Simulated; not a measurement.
# Sn: single points about a listed cell

Aim: see how energy, forces, stress and gap of Sn answer to random distortions, further strains and shifts, swapped elements, distortions that keep the symmetry. Nothing is relaxed unless a step says so.

Method: DFT PBE, scalar-relativistic, plane waves, PAW.

## 1. The system as given

It takes space group Immm (No. 71, orthorhombic). Conventional cell: a = 3.453 Å, b = 3.551 Å, c = 4.677 Å, α = 90.00°, β = 90.00°, γ = 90.00°. Sn (site symmetry mmm) has 12 Sn at 3.41 to 3.55 Å as nearest neighbours.

Structure file:

```cif
data_structure
_symmetry_space_group_name_H-M 'Immm'
_symmetry_Int_Tables_number 71
_cell_length_a 3.4531
_cell_length_b 3.5511
_cell_length_c 4.6767
_cell_angle_alpha 90.000
_cell_angle_beta 90.000
_cell_angle_gamma 90.000
_cell_volume 57.35
loop_
_atom_site_label
_atom_site_type_symbol
_atom_site_symmetry_multiplicity
_atom_site_Wyckoff_symbol
_atom_site_fract_x
_atom_site_fract_y
_atom_site_fract_z
_atom_site_occupancy
Sn1 Sn 2 a 0.00000 0.00000 0.00000 1
```

The structure comes from the Materials Project (structure only).

## 2. A change within the space group

The change: strain xx, yy, zz, yz, xz, xy = +2.0, +4.0, +2.9, +0.0, +0.0, +0.0 %.

Contents of input.yaml:

```yaml
crystal:
  lattice:
    - [-1.7614323532, 1.8459296831, 2.4062942185]
    - [1.7614323532, -1.8459296831, 2.4062942185]
    - [1.7614323532, 1.8459296831, -2.4062942185]
  atoms:
    - { symbol: Sn, position: [0.0, 0.0, 0.0] }
basis:
  ecutwfc: 420
kpoints:
  mp_grid: { grid: [16, 16, 16] }
hamiltonian:
  xc: pbe
scf:
  occupations: { method: gaussian, width: 0.1 }
output:
  forces: true
  stress: true
  eigenvalues: true
```

The log of the run, shortened:

```text
Warning: RAYON_NUM_THREADS=1 ignored (pool sized by the plan → 1); use --threads N
[...]
Pseudopotentials: kind: paw
Pseudopotential: Sn, paw, valence charge 14, recommended cutoff 420 eV (normal), Sn.paw
Functional definition: PBE
[...]
Crystal: 1 atoms, lattice volume = 31.296 Å³
Basis set: ecut = 420 eV, 611 PW (Γ), exchange–correlation on 48×48×48 points (8 copies of the dense FFT grid, shifted against one another)
Bands: 11, of which v1, the nominal top of the filled ones, is band 7 counted from 1 (6 counted from 0)
Symmetry: 8 space group operations
Space group: Immm (ITA 71), of the structure as read, at distance tolerance 3.2e-5 Å
k-points: 621 of 4096
[...]
SCF iter   1: F=—  HF=-6024.105421 eV  |F-HF|=—  |Δ(HF+E_count)|=         —  Δρ=8.16e-4  dr2=2.02e-4  ethr=1.77e-3  ⟨swp⟩=5.0  Hψ=39701  notcnv=0
[...]
SCF iter   6: F=-6024.104994 eV  HF=-6024.104994 eV  |F-HF|=2.55e-10  |Δ(HF+E_count)|=   3.57e-9  Δρ=6.98e-7  dr2=2.23e-10  ethr=1.25e-11  ⟨swp⟩=2.6  Hψ=23491  notcnv=0
[...]
SCF converged after 6 iterations
Free energy (F): -6024.104994 eV
[...]
E sigma→0 (E₀):  -6024.103551 eV
Entropy (-TS):   -0.002887 eV (-2.887 meV/atom)
Fermi energy:    8.962347 eV
[...]
--- Forces (eV/Å), atoms counted from 1 ---
  atom   1  Sn     0.00000000     0.00000000     0.00000000
[...]
--- Stress (GPa, compression-positive) ---
       -3.748463       0.000000       0.000000
        0.000000      -4.436040       0.000000
        0.000000       0.000000      -3.911177
  P = ⅓ Tr σ = -4.0319 GPa (-40.319 kbar)
--- Band table (eV; the first three rows and the last of 621) ---
  k-point 0: bands = ["-12.5902", "-12.5720", "-12.5633", "-12.5404", "-12.5129", "-1.2339", "15.1765", "15.4310", "15.9795", "19.3737", "19.4833"]
[...]
```

Run time: 8 s. Hardware: 1 thread of an x86-64 CPU, shared host; peak memory 0.54 GiB.

## 3. A distortion that keeps the symmetry

What differs from the listed cell: strain xx, yy, zz, yz, xz, xy = +2.1, +5.0, +5.2, +0.0, +0.0, +0.0 %.

Contents of input.yaml:

```yaml
crystal:
  lattice:
    - [-1.7627272574, 1.8644663938, 2.4595382659]
    - [1.7627272574, -1.8644663938, 2.4595382659]
    - [1.7627272574, 1.8644663938, -2.4595382659]
  atoms:
    - { symbol: Sn, position: [0.0, 0.0, 0.0] }
basis:
  ecutwfc: 420
kpoints:
  mp_grid: { grid: [16, 16, 16] }
hamiltonian:
  xc: pbe
scf:
  occupations: { method: gaussian, width: 0.1 }
output:
  forces: true
  stress: true
  eigenvalues: true
```

The log of the run, shortened:

```text
Warning: RAYON_NUM_THREADS=1 ignored (pool sized by the plan → 1); use --threads N
[...]
[... 3 set-up lines as earlier in the session ...]
[...]
Crystal: 1 atoms, lattice volume = 32.334 Å³
Basis set: ecut = 420 eV, 623 PW (Γ), exchange–correlation on 48×48×48 points (8 copies of the dense FFT grid, shifted against one another)
Bands: 11, of which v1, the nominal top of the filled ones, is band 7 counted from 1 (6 counted from 0)
[... 2 set-up lines as earlier in the session ...]
k-points: 621 of 4096
[...]
SCF iter   1: F=—  HF=-6024.076460 eV  |F-HF|=—  |Δ(HF+E_count)|=         —  Δρ=8.74e-4  dr2=2.55e-4  ethr=1.77e-3  ⟨swp⟩=5.0  Hψ=39809  notcnv=0
[...]
SCF iter   6: F=-6024.076049 eV  HF=-6024.076049 eV  |F-HF|=2.71e-10  |Δ(HF+E_count)|=   2.90e-9  Δρ=7.20e-7  dr2=2.31e-10  ethr=1.16e-11  ⟨swp⟩=2.7  Hψ=24045  notcnv=0
the search or the solves at the SCF's close seem to have found levels that the self-consistency loop had missed (the run counts 1). By its estimate they hold under 1e-12 electrons; where the run keeps them, the occupations were computed again with them
[...]
SCF converged after 6 iterations
Free energy (F): -6024.076049 eV
[...]
E sigma→0 (E₀):  -6024.074624 eV
Entropy (-TS):   -0.002850 eV (-2.850 meV/atom)
Fermi energy:    8.554715 eV
[...]
--- Forces (eV/Å), atoms counted from 1 ---
  atom   1  Sn     0.00000000    -0.00000000     0.00000000
[...]
--- Stress (GPa, compression-positive) ---
       -4.497519      -0.000000      -0.000000
       -0.000000      -5.170205       0.000000
       -0.000000       0.000000      -4.730199
  P = ⅓ Tr σ = -4.7993 GPa (-47.993 kbar)
--- Band table (eV; the first three rows and the last of 621) ---
  k-point 0: bands = ["-13.0024", "-12.9830", "-12.9819", "-12.9539", "-12.9359", "-1.4522", "14.4382", "14.7692", "15.3853", "18.7016", "19.0279"]
[...]
```

Run time: 9.8 s. Hardware: 1 thread of an x86-64 CPU, shared host; peak memory 0.55 GiB.

## 4. A distortion of lower symmetry

Against the listed cell: strain xx, yy, zz, yz, xz, xy = -6.7, +4.4, -2.6, -3.2, +0.0, +0.0 %.

Contents of input.yaml:

```yaml
crystal:
  lattice:
    - [-1.6113788487, 1.7789259284, 2.2215512534]
    - [1.6113788487, -1.9274574122, 2.3343339989]
    - [1.6113788487, 1.9274574122, -2.3343339989]
  atoms:
    - { symbol: Sn, position: [0.0, 0.0, 0.0] }
basis:
  ecutwfc: 420
kpoints:
  mp_grid: { grid: [16, 16, 16] }
hamiltonian:
  xc: pbe
scf:
  occupations: { method: gaussian, width: 0.1 }
output:
  forces: true
  stress: true
  eigenvalues: true
```

The log of the run, shortened:

```text
Warning: RAYON_NUM_THREADS=1 ignored (pool sized by the plan → 1); use --threads N
[...]
[... 3 set-up lines as earlier in the session ...]
[...]
Crystal: 1 atoms, lattice volume = 27.183 Å³
Basis set: ecut = 420 eV, 545 PW (Γ), exchange–correlation on 48×48×48 points (8 copies of the dense FFT grid, shifted against one another)
Bands: 11, of which v1, the nominal top of the filled ones, is band 7 counted from 1 (6 counted from 0)
Symmetry: 4 space group operations
Space group: C2/m (ITA 12), of the structure as read, at distance tolerance 3.0e-5 Å
k-points: 1098 of 4096
[...]
SCF iter   1: F=—  HF=-6024.118097 eV  |F-HF|=—  |Δ(HF+E_count)|=         —  Δρ=8.77e-4  dr2=2.27e-4  ethr=1.77e-3  ⟨swp⟩=5.0  Hψ=70991  notcnv=0
[...]
SCF iter   6: F=-6024.117680 eV  HF=-6024.117680 eV  |F-HF|=4.93e-10  |Δ(HF+E_count)|=   3.40e-9  Δρ=1.38e-6  dr2=3.40e-10  ethr=4.51e-11  ⟨swp⟩=2.8  Hψ=40641  notcnv=0
[...]
SCF converged after 6 iterations
Free energy (F): -6024.117680 eV
[...]
E sigma→0 (E₀):  -6024.116219 eV
Entropy (-TS):   -0.002921 eV (-2.921 meV/atom)
Fermi energy:    10.908161 eV
[...]
--- Forces (eV/Å), atoms counted from 1 ---
  atom   1  Sn     0.00000000     0.00000000    -0.00000000
[...]
--- Stress (GPa, compression-positive) ---
        4.148259      -0.000000      -0.000000
       -0.000000       0.756663       2.097498
       -0.000000       2.097498       1.432001
  P = ⅓ Tr σ = 2.1123 GPa (21.123 kbar)
--- Band table (eV; the first three rows and the last of 1098) ---
  k-point 0: bands = ["-10.7195", "-10.6799", "-10.6534", "-10.5966", "-10.5555", "-0.2646", "16.5515", "18.6111", "20.2167", "20.3758", "22.4231"]
[...]
```

Run time: 11 s. Hardware: 1 thread of an x86-64 CPU, shared host; peak memory 0.65 GiB.

## 5. Substitution of an element: Sn → Si, first probe

The change: Si takes all sites of Sn, and lengths are scaled by 0.879 as a first guess of the size; strain xx, yy, zz, yz, xz, xy = +0.2, +0.2, +0.2, +0.0, +0.0, +0.0 %.

Contents of input.yaml:

```yaml
crystal:
  lattice:
    - [-1.5208843317, 1.5640548012, 2.0598131348]
    - [1.5208843317, -1.5640548012, 2.0598131348]
    - [1.5208843317, 1.5640548012, -2.0598131348]
  atoms:
    - { symbol: Si, position: [0.0, 0.0, 0.0] }
basis:
  ecutwfc: 420
kpoints:
  mp_grid: { grid: [8, 8, 8] }
hamiltonian:
  xc: pbe
scf:
  occupations: { method: gaussian, width: 0.1 }
output:
  forces: true
  stress: true
  eigenvalues: true
```

The log of the run, shortened:

```text
[...]
SCF converged after 6 iterations
Free energy (F): -635.018884 eV
[...]
E sigma→0 (E₀):  -635.017956 eV
Entropy (-TS):   -0.001857 eV (-1.857 meV/atom)
Fermi energy:    7.064064 eV
[...]
--- Forces (eV/Å), atoms counted from 1 ---
  atom   1  Si     0.00000000     0.00000000     0.00000000
[...]
--- Stress (GPa, compression-positive) ---
      -13.888070       0.000000       0.000000
        0.000000      -9.956990       0.000000
        0.000000       0.000000     -15.510769
  P = ⅓ Tr σ = -13.1186 GPa (-131.186 kbar)
--- Band table (eV; the first three rows and the last of 95) ---
  k-point 0: bands = ["-4.9176", "14.6961", "14.8821", "15.2219", "17.3211", "18.0152"]
[...]
```

Wall time 0.61 s (1 thread of an x86-64 CPU, shared host); peak memory 0.32 GiB.

## 6. One element swapped: Sn → Si

input.yaml, as its differences from that of step 5:

```diff
@@ -10,3 +10,3 @@
 kpoints:
-  mp_grid: { grid: [8, 8, 8] }
+  mp_grid: { grid: [20, 20, 20] }
 hamiltonian:
```

The log of the run, shortened:

```text
Warning: RAYON_NUM_THREADS=1 ignored (pool sized by the plan → 1); use --threads N
[...]
[... 1 set-up line as earlier in the session ...]
Pseudopotential: Si, paw, valence charge 4, recommended cutoff 420 eV (normal), Si.paw
[... 1 set-up line as earlier in the session ...]
[...]
Crystal: 1 atoms, lattice volume = 19.599 Å³
Basis set: ecut = 420 eV, 367 PW (Γ), exchange–correlation on 48×48×48 points (8 copies of the dense FFT grid, shifted against one another)
Bands: 6, of which v1, the nominal top of the filled ones, is band 2 counted from 1 (1 counted from 0)
[... 1 set-up line as earlier in the session ...]
Space group: Immm (ITA 71), of the structure as read, at distance tolerance 2.7e-5 Å
k-points: 1166 of 8000
[...]
SCF iter   1: F=—  HF=-635.001259 eV  |F-HF|=—  |Δ(HF+E_count)|=         —  Δρ=1.01e-3  dr2=1.59e-4  ethr=1.77e-3  ⟨swp⟩=5.8  Hψ=65752  notcnv=0
[...]
SCF iter   6: F=-635.001383 eV  HF=-635.001383 eV  |F-HF|=1.21e-10  |Δ(HF+E_count)|=   1.37e-9  Δρ=1.06e-6  dr2=2.70e-10  ethr=9.31e-11  ⟨swp⟩=2.1  Hψ=22484  notcnv=0
[...]
SCF converged after 6 iterations
Free energy (F): -635.001383 eV
[...]
E sigma→0 (E₀):  -635.000020 eV
Entropy (-TS):   -0.002727 eV (-2.727 meV/atom)
Fermi energy:    6.974699 eV
[...]
--- Forces (eV/Å), atoms counted from 1 ---
  atom   1  Si     0.00000000     0.00000000     0.00000000
[...]
--- Stress (GPa, compression-positive) ---
      -13.102208       0.000000       0.000000
        0.000000     -13.507787       0.000000
        0.000000       0.000000     -13.929252
  P = ⅓ Tr σ = -13.5131 GPa (-135.131 kbar)
--- Band table (eV; the first three rows and the last of 1166) ---
  k-point 0: bands = ["-4.9191", "14.6895", "14.8805", "15.2206", "17.3202", "18.0152"]
[...]
```

Run time: 5.8 s. Hardware: 1 thread of an x86-64 CPU, shared host; peak memory 0.49 GiB.

[end of part 1 of 2]
